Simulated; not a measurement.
# ErC4: a trial structure relaxed, part 2 of 2

Aim: relax a trial structure of ErC4 and see where it ends.

DFT PBE, scalar-relativistic, plane waves, PAW; 4f electrons in the core of a trivalent norm-conserving potential.

### Step 4. Final relaxation

The end of the coarse run is made exact in the group found at a tolerance of 0.06 Å and reduced to its primitive cell.

Input file input.yaml:

```yaml
crystal:
  lattice:
    - [-1.6659592295, 1.6659592295, 4.0025161873]
    - [1.6659592295, -1.6659592295, 4.0025161873]
    - [1.6659592295, 1.6659592295, -4.0025161873]
  atoms:
    - { symbol: Er, position: [0.0, 0.0, 0.0] }
    - { symbol: C, position: [0.6982914165, 0.6982914165, 0.0] }
    - { symbol: C, position: [0.75, 0.25, 0.5] }
    - { symbol: C, position: [0.25, 0.75, 0.5] }
    - { symbol: C, position: [0.3017085835, 0.3017085835, 0.0] }
basis:
  ecutwfc: 770
kpoints:
  mp_grid: { grid: [16, 16, 16] }
hamiltonian:
  xc: pbe
  pseudopotentials:
    kind: paw
    paw: { Er: "pseudopotentials/pbe/nc/lanthanide_3plus/Er.nc.paw" }
scf:
  occupations: { method: gaussian, width: 0.1 }
output:
  forces: true
  stress: true
  eigenvalues: true
relax:
  adjacent_minimum: "off"
  f_tol: 0.01
  max_steps: 80
  cell: { stress_tol: 0.05 }
```

Launch:

```
$ dft run input.yaml --threads 1 --pin off --max-ram 2560MiB --backend cpu --events-out ev --progress --plain --runs-dir out
```

The program printed:

```text
Warning: RAYON_NUM_THREADS=1 ignored (pool sized by the plan → 1); use --threads N
Er: read from a norm-conserving record beside PAW files; such a site has no one-centre terms, and under a hybrid no exact exchange with its core (scaled_semilocal), whatever hamiltonian.pseudopotentials.frozen_core_exchange says
Engine: dft, x86_64-unknown-linux-gnu
Pseudopotentials: kind: paw
Pseudopotential: Er, nc, valence charge 11, recommended cutoff 761.918815 eV (normal), <dir>
Pseudopotential: C, paw, valence charge 4, recommended cutoff 420 eV (normal), C.paw
Functional definition: PBE
  parameter kappa = 0.804
  parameter beta = 0.06672455060314922
  exchange = pbe_x(kappa = kappa, mu = beta*pi^2/3)
  correlation = pbe_c(beta = beta)
Crystal: 5 atoms, lattice volume = 44.435 Å³
Basis set: ecut = 770 eV, 2155 PW (Γ), exchange–correlation on 90×90×90 points (8 copies of the dense FFT grid, shifted against one another)
Bands: 19, of which v1, the nominal top of the filled ones, is band 14 counted from 1 (13 counted from 0)
Symmetry: 16 space group operations
Space group: I4/mmm (ITA 139), of the structure as read, at distance tolerance 3.5e-5 Å
k-points: 349 of 4096
Non-local potential: Er, projectors of the file, l = 0: 2, l = 1: 2, l = 2: 2, l = 3: 1
Non-local potential: C, projectors of the file, l = 0: 2, l = 1: 2, l = 2: 1
PAW form: soft (Blöchl's): semilocal exchange-correlation on the pseudo side does not see the compensation charge
PAW one-centre angular grid: C, 110 points (default); XC on 64 Gauss nodes
Initial density: superposition of atomic densities (chi_scale 0.1, normalization cell, long waves kept (reshape's long-wave potential 0.00 eV rms))
Initial wavefunctions: pseudopotential atomic-orbital guess
Functional: x = pbe(κ = 0.804, μ = 0.2195149727645171), c = pbe(β = 0.06672455060314922)
SCF iter   1: F=—  HF=-2225.500033 eV  |F-HF|=—  |Δ(HF+E_count)|=         —  Δρ=3.92e-2  dr2=3.77e-1  ethr=3.10e-3  ⟨swp⟩=5.4  Hψ=30680  notcnv=0
preconditioner: auto → Kerker (q_TF=auto, 2.511 Å⁻¹)  [metal: Δε(μ)=0.021 eV  Ē_g=15.365 eV  σ=0.100 eV  W_gap=0.12  n_scr=10 (ndim 8)  ℏωp=27.9 eV  f_vac=0.000  D(μ)=0.89/eV (n_scr^D=2)]
SCF iter   2: F=—  HF=-2225.562901 eV  |F-HF|=—  |Δ(HF+E_count)|=   6.29e-2  Δρ=2.36e-2  dr2=1.46e-1  ethr=1.40e-3  ⟨swp⟩=1.0  Hψ=9424  notcnv=0  defer=1
SCF iter   3: F=—  HF=-2225.581354 eV  |F-HF|=—  |Δ(HF+E_count)|=   1.85e-2  Δρ=2.42e-3  dr2=1.83e-3  ethr=5.41e-4  ⟨swp⟩=2.7  Hψ=12355  notcnv=0  defer=99
SCF iter   4: F=—  HF=-2225.582627 eV  |F-HF|=—  |Δ(HF+E_count)|=   1.27e-3  Δρ=5.83e-4  dr2=2.31e-4  ethr=6.79e-6  ⟨swp⟩=2.7  Hψ=10883  notcnv=0  defer=99
SCF iter   5: F=—  HF=-2225.582604 eV  |F-HF|=—  |Δ(HF+E_count)|=   2.22e-5  Δρ=2.33e-4  dr2=2.71e-5  ethr=8.57e-7  ⟨swp⟩=2.1  Hψ=8991  notcnv=0  defer=99
SCF iter   6: F=—  HF=-2225.582648 eV  |F-HF|=—  |Δ(HF+E_count)|=   4.32e-5  Δρ=7.26e-5  dr2=2.57e-6  ethr=1.00e-7  ⟨swp⟩=2.1  Hψ=10432  notcnv=0  defer=203
SCF iter   7: F=-2225.582648 eV  HF=-2225.582648 eV  |F-HF|=2.75e-9  |Δ(HF+E_count)|=   5.76e-8  Δρ=1.21e-5  dr2=4.38e-8  ethr=3.70e-10  ⟨swp⟩=9.7  Hψ=35968  notcnv=0
SCF 1 converged in 7 iterations: F = -2225.582648 eV  dr2 = 4.38e-8
relax step   1: F+E_penalty+E_count = -2225.58264761 eV  Δ(F+E_penalty+E_count) = +0.000e0 eV  max|allowed force component| = 7.417e-2 eV/Å  Δτ_max = 0.0000 Å  P = -0.881 GPa  Ω = 44.435 Å³  (7 SCF iters, dr2 threshold 1.00e-7 eV, accepted)
Crystal: 5 atoms, lattice volume = 44.359 Å³
Initial density: handed on by an earlier stage of this run
Initial wavefunctions: those handed on with the density
iter 1 solved again at ethr=2.91e-6 eV; its pass at ethr=3.10e-3 eV (dr2=7.85e-4 eV) is discarded
SCF iter   1: F=—  HF=-2225.585133 eV  |F-HF|=—  |Δ(HF+E_count)|=         —  Δρ=1.27e-3  dr2=8.79e-4  ethr=2.91e-6  ⟨swp⟩=2.1  Hψ=44194  notcnv=0
preconditioner: auto → Kerker (q_TF=auto, 2.512 Å⁻¹)  [metal: Δε(μ)=0.012 eV  Ē_g=15.298 eV  σ=0.100 eV  W_gap=0.07  n_scr=10 (ndim 8)  ℏωp=27.9 eV  f_vac=0.000  D(μ)=0.83/eV (n_scr^D=2)]
SCF iter   2: F=—  HF=-2225.584924 eV  |F-HF|=—  |Δ(HF+E_count)|=   2.09e-4  Δρ=7.00e-4  dr2=2.94e-4  ethr=2.91e-6  ⟨swp⟩=1.7  Hψ=7647  notcnv=0
SCF iter   3: F=—  HF=-2225.584856 eV  |F-HF|=—  |Δ(HF+E_count)|=   6.81e-5  Δρ=1.90e-4  dr2=2.64e-5  ethr=1.09e-6  ⟨swp⟩=2.9  Hψ=11085  notcnv=0
SCF iter   4: F=—  HF=-2225.584849 eV  |F-HF|=—  |Δ(HF+E_count)|=   6.86e-6  Δρ=6.35e-5  dr2=2.27e-6  ethr=9.79e-8  ⟨swp⟩=2.4  Hψ=9868  notcnv=0
SCF iter   5: F=-2225.584849 eV  HF=-2225.584849 eV  |F-HF|=9.17e-9  |Δ(HF+E_count)|=   2.64e-7  Δρ=1.64e-5  dr2=9.60e-8  ethr=1.85e-9  ⟨swp⟩=6.3  Hψ=32353  notcnv=0
SCF 2 converged in 5 iterations: F = -2225.584849 eV  dr2 = 9.60e-8
relax step   2: F+E_penalty+E_count = -2225.58484857 eV  Δ(F+E_penalty+E_count) = -2.201e-3 eV  max|allowed force component| = 7.583e-3 eV/Å  Δτ_max = 0.0048 Å  P = -0.566 GPa  Ω = 44.359 Å³  energy of the carried Pulay correction = +3.837e-6 eV  (5 SCF iters, dr2 threshold 5.00e-7 eV, accepted)
Crystal: 5 atoms, lattice volume = 44.227 Å³
iter 1 solved again at ethr=1.32e-7 eV; its pass at ethr=3.10e-3 eV (dr2=3.57e-5 eV) is discarded
SCF iter   1: F=—  HF=-2225.585077 eV  |F-HF|=—  |Δ(HF+E_count)|=         —  Δρ=2.91e-4  dr2=3.63e-5  ethr=1.32e-7  ⟨swp⟩=2.0  Hψ=43509  notcnv=0
preconditioner: auto → Kerker (q_TF=auto, 2.513 Å⁻¹)  [metal: Δε(μ)=0.009 eV  Ē_g=15.319 eV  σ=0.100 eV  W_gap=0.05  n_scr=10 (ndim 8)  ℏωp=27.9 eV  f_vac=0.000  D(μ)=0.84/eV (n_scr^D=2)]
SCF iter   2: F=—  HF=-2225.585072 eV  |F-HF|=—  |Δ(HF+E_count)|=   4.81e-6  Δρ=1.48e-4  dr2=9.21e-6  ethr=1.32e-7  ⟨swp⟩=1.0  Hψ=6631  notcnv=0
SCF iter   3: F=-2225.585070 eV  HF=-2225.585070 eV  |F-HF|=2.08e-8  |Δ(HF+E_count)|=   1.70e-6  Δρ=1.99e-5  dr2=1.81e-7  ethr=1.85e-9  ⟨swp⟩=4.7  Hψ=32215  notcnv=0
SCF 3 converged in 3 iterations: F = -2225.585070 eV  dr2 = 1.81e-7
relax step   3: F+E_penalty+E_count = -2225.58507012 eV  Δ(F+E_penalty+E_count) = -2.216e-4 eV  max|allowed force component| = 1.350e-2 eV/Å  Δτ_max = 0.0020 Å  P = -0.024 GPa  Ω = 44.227 Å³  energy of the carried Pulay correction = +1.054e-5 eV  (3 SCF iters, dr2 threshold 5.00e-7 eV, accepted)
Crystal: 5 atoms, lattice volume = 44.236 Å³
iter 1 solved again at ethr=1.04e-8 eV; its pass at ethr=3.10e-3 eV (dr2=2.82e-6 eV) is discarded
SCF iter   1: F=—  HF=-2225.585086 eV  |F-HF|=—  |Δ(HF+E_count)|=         —  Δρ=7.59e-5  dr2=2.53e-6  ethr=1.04e-8  ⟨swp⟩=2.1  Hψ=43272  notcnv=0
preconditioner: auto → Kerker (q_TF=auto, 2.513 Å⁻¹)  [metal: Δε(μ)=0.011 eV  Ē_g=15.318 eV  σ=0.100 eV  W_gap=0.06  n_scr=10 (ndim 8)  ℏωp=27.9 eV  f_vac=0.000  D(μ)=0.83/eV (n_scr^D=2)]
SCF iter   2: F=—  HF=-2225.585086 eV  |F-HF|=—  |Δ(HF+E_count)|=   7.74e-8  Δρ=4.07e-5  dr2=7.82e-7  ethr=9.36e-9  ⟨swp⟩=1.1  Hψ=6670  notcnv=0
SCF iter   3: F=—  HF=-2225.585085 eV  |F-HF|=—  |Δ(HF+E_count)|=   2.50e-7  Δρ=1.05e-5  dr2=7.75e-8  ethr=2.90e-9  ⟨swp⟩=2.9  Hψ=10730  notcnv=0
SCF iter   4: F=-2225.585085 eV  HF=-2225.585085 eV  |F-HF|=2.36e-9  |Δ(HF+E_count)|=   1.81e-8  Δρ=4.31e-6  dr2=8.58e-9  ethr=4.22e-11  ⟨swp⟩=3.3  Hψ=27223  notcnv=0
SCF 4 converged in 4 iterations: F = -2225.585085 eV  dr2 = 8.58e-9
relax step   4: F+E_penalty+E_count = -2225.58508535 eV  Δ(F+E_penalty+E_count) = -1.522e-5 eV  max|allowed force component| = 3.306e-3 eV/Å  Δτ_max = 0.0009 Å  P = -0.021 GPa  Ω = 44.236 Å³  energy of the carried Pulay correction = +1.011e-5 eV  (4 SCF iters, dr2 threshold 1.14e-8 eV, accepted)
Initial wavefunctions: pseudopotential atomic-orbital guess (no wavefunctions were taken with the density)
iter 1 solved again at ethr=6.08e-8 eV; its pass at ethr=3.10e-3 eV (dr2=1.64e-5 eV) is discarded
SCF iter   1: F=—  HF=-2225.585036 eV  |F-HF|=—  |Δ(HF+E_count)|=         —  Δρ=5.67e-6  dr2=8.99e-9  ethr=6.08e-8  ⟨swp⟩=3.1  Hψ=50992  notcnv=0
SCF iter   2: F=—  HF=-2225.585078 eV  |F-HF|=—  |Δ(HF+E_count)|=   4.26e-5  Δρ=3.46e-6  dr2=4.45e-9  ethr=3.33e-11  ⟨swp⟩=2.7  Hψ=11887  notcnv=0
SCF iter   3: F=—  HF=-2225.585078 eV  |F-HF|=—  |Δ(HF+E_count)|=  5.09e-10  Δρ=7.81e-7  dr2=1.98e-10  ethr=1.65e-11  ⟨swp⟩=2.7  Hψ=10150  notcnv=0
SCF iter   4: F=-2225.585078 eV  HF=-2225.585078 eV  |F-HF|=5.91e-12  |Δ(HF+E_count)|=  3.73e-11  Δρ=3.14e-7  dr2=2.18e-11  ethr=1.00e-12  ⟨swp⟩=6.0  Hψ=26759  notcnv=0
SCF 5 converged in 4 iterations: F = -2225.585078 eV  dr2 = 2.18e-11
relax step   5: F+E_penalty+E_count = -2225.58507847 eV  Δ(F+E_penalty+E_count) = +6.875e-6 eV  max|allowed force component| = 3.258e-3 eV/Å  Δτ_max = 0.0000 Å  P = -0.021 GPa  Ω = 44.236 Å³  stress off target by 2.89e-2 GPa  SCF on the basis re-selected at this cell (its energy is not comparable with the rows above)  (4 SCF iters)
basis re-selected at this cell: Δ(F+E_penalty+E_count) = +6.875e-6 eV, ΔP = -0.000 GPa vs the last step (what re-selecting the basis moved, of the pressure what is left beyond the Pulay correction that the steps carried, after the strain that the cell walked since its last selection, with what the two solves' SCF thresholds leave and, on support functions, any second-order correction that the steps lacked; it is no measure of the basis error at this ecutwfc). This SCF's stress stands 2.89e-2 GPa from its target on what of the cell is left free (relax.cell.stress_tol is 5.00e-2 GPa) and its largest allowed force component is 3.26e-3 eV/Å (relax.f_tol is 1.00e-2 eV/Å): within both
SCF converged after 4 iterations
Free energy (F): -2225.585078 eV
Harris-Foulkes:  -2225.585078 eV  (|F-HF|=5.91e-12)
Internal energy: -2225.580905 eV  (E = F + TS)
E sigma→0 (E₀):  -2225.582992 eV
Entropy (-TS):   -0.004173 eV (-0.835 meV/atom)
Fermi energy:    14.760101 eV
--- Per-component energies (eV) ---
  E_band       = 1.291187
  E_kinetic    = 658.548792
  E_local      = -653.084080  (includes V_loc(G=0)·N_el)
  E_nonlocal   = 101.501455
  E_hartree    = 183.209080
  E_xc         = -508.037198
  E_vxc        = -449.204921  (∫ρ·V_xc dr)
  E_paw        = -393.936457  (= ΣΔE_a)
  E_vpaw       = -22.888159  (= ΣTr[D̂ρ^β])
  E_aug_tail   = 0.000002  (compensation charges beyond the density's cutoff)
  E_ewald      = -1613.782500
  E_smearing   = -0.004173  (= −TS)
  E_closure    = 0.000000  (closes the sum)
  Σ components = -2225.585078   (vs F -2225.585078, Δ=0.00e0)
--- Forces (eV/Å), atoms counted from 1 ---
  atom   1  Er     0.00000000    -0.00000000     0.00000000
  atom   2  C      0.00000000     0.00000000     0.00325790
  atom   3  C     -0.00000000     0.00000000     0.00000000
  atom   4  C      0.00000000    -0.00000000     0.00000000
  atom   5  C      0.00000000    -0.00000000    -0.00325790
  max |Σ_I F_I| component: 1.30e-18 eV/Å
--- Stress (GPa, compression-positive) ---
       -0.028938       0.000000       0.000000
        0.000000      -0.028938      -0.000000
        0.000000       0.000000      -0.005180
  P = ⅓ Tr σ = -0.0210 GPa (-0.210 kbar)
--- Band table (eV; the first three rows and the last of 349) ---
  k-point 0: bands = ["-36.2509", "-10.3248", "-9.9343", "-9.9343", "-4.6634", "4.7980", "4.7980", "5.0786", "7.0397", "9.4732", "10.5917", "11.4948", "11.5257", "11.5257", "17.8197", "19.7719", "19.7731", "20.0409", "20.5403"]
  k-point 1: bands = ["-36.2485", "-10.3203", "-9.9638", "-9.9545", "-4.5647", "4.0409", "4.2811", "5.8560", "7.6992", "9.5718", "10.7381", "11.0137", "11.0995", "12.0524", "17.9491", "19.5282", "19.5913", "19.7272", "20.3700"]
  k-point 2: bands = ["-36.2416", "-10.3077", "-10.0435", "-10.0117", "-4.2749", "3.2463", "3.3980", "6.6777", "9.0067", "9.6477", "9.9542", "10.8123", "11.2137", "12.7194", "17.8371", "18.9476", "19.0858", "19.2898", "20.3580"]
  k-point 348: bands = ["-36.2487", "-10.7401", "-9.9566", "-9.9566", "-3.3707", "3.6373", "5.1618", "5.1618", "6.5379", "8.3175", "11.6367", "11.6367", "13.8079", "14.3311", "15.6909", "16.0907", "16.9773", "16.9773", "19.2885"]
--- Relaxed structure (4 steps of the walk, 4 accepted, 1 SCFs on fresh bases) ---
  F+E_penalty+E_count = -2225.58507847 eV   max|allowed force component| = 3.258e-3 eV/Å   (the final SCF, on the basis selected at the relaxed cell)
  cell:  # Å, volume = 44.2355 Å³
    - [-1.6606134229364589, 1.6606134229364589, 4.01027232366402]
    - [1.6606134229364589, -1.6606134229364589, 4.01027232366402]
    - [1.6606134229364589, 1.6606134229364589, -4.01027232366402]
  atoms:
    - { symbol: Er, position: [1.3544007341253006e-20, 1.3544007341252934e-20, -8.534890539796603e-35] }
    - { symbol: C, position: [0.6975495181018456, 0.6975495181018456, -3.830876348663729e-35] }
    - { symbol: C, position: [0.7499999999999999, 0.25000000000000006, 0.49999999999999994] }
    - { symbol: C, position: [0.25000000000000006, 0.7499999999999999, 0.49999999999999994] }
    - { symbol: C, position: [0.3024504818981545, 0.3024504818981545, -1.3923624771358692e-35] }
```

Run time: 7.9 min. Hardware: 1 thread of Intel Xeon at 2.50GHz (Skylake/Cascade Lake), shared host; peak memory 0.86 GiB.

Step by step:

```csv
step,E - E(step 1) (eV/cell),largest force component (eV/Å),pressure (GPa),volume (Å³)
1,0.0000,0.0742,-0.88,44.43
2,-0.0022,0.0076,-0.57,44.36
3,-0.0024,0.0135,-0.02,44.23
4,-0.0024,0.0033,-0.02,44.24
5,-0.0024,0.0033,-0.02,44.24
```

Step 1 is the start. Step 5 repeats the geometry before it on a plane-wave basis chosen anew for that cell, so its energy need not be comparable with the rows above.

Lengths and angles in the start's conventional setting:

|  | before | after | change |
| --- | --- | --- | --- |
| a (Å) | 3.332 | 3.321 | -0.3 % |
| b (Å) | 3.332 | 3.321 | -0.3 % |
| c (Å) | 8.005 | 8.021 | +0.2 % |
| volume (Å³/atom) | 8.89 | 8.85 | -0.4 % |
| shortest distance (Å) | 1.717 | 1.713 | -0.2 % |
| space group (0.01 Å) | I4/mmm | I4/mmm | same |

Forces and stress were held to the start's 16 operations: a distortion of lower symmetry was not tested.

### Step 5. Changing settings: eigensolver.kind davidson, ecutwfc left out

Input file input.yaml:

```yaml
crystal:
  lattice:
    - [-1.6606134229, 1.6606134229, 4.0102723237]
    - [1.6606134229, -1.6606134229, 4.0102723237]
    - [1.6606134229, 1.6606134229, -4.0102723237]
  atoms:
    - { symbol: Er, position: [0.0, 0.0, 0.0] }
    - { symbol: C, position: [0.6975495181, 0.6975495181, 0.0] }
    - { symbol: C, position: [0.75, 0.25, 0.5] }
    - { symbol: C, position: [0.25, 0.75, 0.5] }
    - { symbol: C, position: [0.3024504819, 0.3024504819, 0.0] }
kpoints:
  mp_grid: { grid: [16, 16, 16] }
hamiltonian:
  xc: pbe
  pseudopotentials:
    kind: paw
    paw: { Er: "pseudopotentials/pbe/nc/lanthanide_3plus/Er.nc.paw" }
scf:
  occupations: { method: gaussian, width: 0.1 }
  eigensolver: { kind: davidson }
output:
  forces: true
  eigenvalues: true
  stress: true
```

Launch:

```
$ dft run input.yaml --threads 1 --pin off --max-ram 2560MiB --backend cpu --events-out ev --progress --plain --runs-dir out
```

The program printed, cut to the lines that bear on the results:

```text
Warning: RAYON_NUM_THREADS=1 ignored (pool sized by the plan → 1); use --threads N
Er: read from a norm-conserving record beside PAW files; such a site has no one-centre terms, and under a hybrid no exact exchange with its core (scaled_semilocal), whatever hamiltonian.pseudopotentials.frozen_core_exchange says
[...]
[... 4 set-up lines as earlier in the session ...]
[...]
Crystal: 5 atoms, lattice volume = 44.236 Å³
Basis set: ecut = 761.918815 eV, 2131 PW (Γ), exchange–correlation on 90×90×90 points (8 copies of the dense FFT grid, shifted against one another)
Bands: 19, of which v1, the nominal top of the filled ones, is band 14 counted from 1 (13 counted from 0)
[... 1 set-up line as earlier in the session ...]
[...]
SCF converged after 7 iterations
Free energy (F): -2225.585035 eV
[...]
E sigma→0 (E₀):  -2225.582949 eV
Entropy (-TS):   -0.004173 eV (-0.835 meV/atom)
Fermi energy:    14.760135 eV
[...]
--- Forces (eV/Å), atoms counted from 1 ---
  atom   1  Er     0.00000000     0.00000000     0.00000000
  atom   2  C      0.00000000    -0.00000000     0.00328390
  atom   3  C     -0.00000000     0.00000000     0.00000000
  atom   4  C      0.00000000     0.00000000     0.00000000
  atom   5  C     -0.00000000    -0.00000000    -0.00328390
[...]
--- Stress (GPa, compression-positive) ---
       -0.028381      -0.000000       0.000000
       -0.000000      -0.028381       0.000000
        0.000000       0.000000      -0.005129
  P = ⅓ Tr σ = -0.0206 GPa (-0.206 kbar)
--- Band table (eV; the first three rows and the last of 349) ---
  k-point 0: bands = ["-36.2510", "-10.3249", "-9.9343", "-9.9343", "-4.6634", "4.7980", "4.7980", "5.0787", "7.0398", "9.4732", "10.5917", "11.4948", "11.5258", "11.5258", "17.8197", "19.7719", "19.7730", "20.0410", "20.5402"]
[...]
```

It took 1.8 min on 1 thread of Intel Xeon at 2.50GHz (Skylake/Cascade Lake), shared host; peak memory 0.66 GiB.

| run | ending | energy change | pressure (GPa) | gap (eV) | force (eV/Å) | cycles | time |
| --- | --- | --- | --- | --- | --- | --- | --- |
| step 4 | converged | 0 | 0.0 | 0.00 | 0.00 | - | 7.9 min |
| variant | converged | 0.0 meV/atom | 0.0 | 0.00 | 0.00 | 7 | 1.8 min |

Changing the solver and cutoff leaves the energy as it was (0.0 meV/atom).

### Step 6. Summary of results

What follows sums up all 2 parts. Changes of volume or cell count from the first structure of part 1.

| quantity | value |
| --- | --- |
| symmetry at the end (tolerance 0.05 Å) | space group I4/mmm (No. 139) |
| conventional cell | a = 3.321 Å, b = 3.321 Å, c = 8.021 Å, α = 90.00°, β = 90.00°, γ = 90.00° |
| volume | 8.85 Å³/atom |
| energy over the elements | +1.32 eV/atom |
| gap on the mesh | none (metal) |

What this shows: The space group I4/mmm (No. 139) is kept, and the volume per atom shrinks by 39.5 % from the first guess. With a positive formation energy it can't be a ground state. No finished test with a distortion of lower symmetry is shown, so the end may be a saddle point. The runs treat Er without spin-orbit coupling. The lanthanide's 4f electrons sit in the core of its potential, so it is trivalent by construction and shows no f bands or moments.

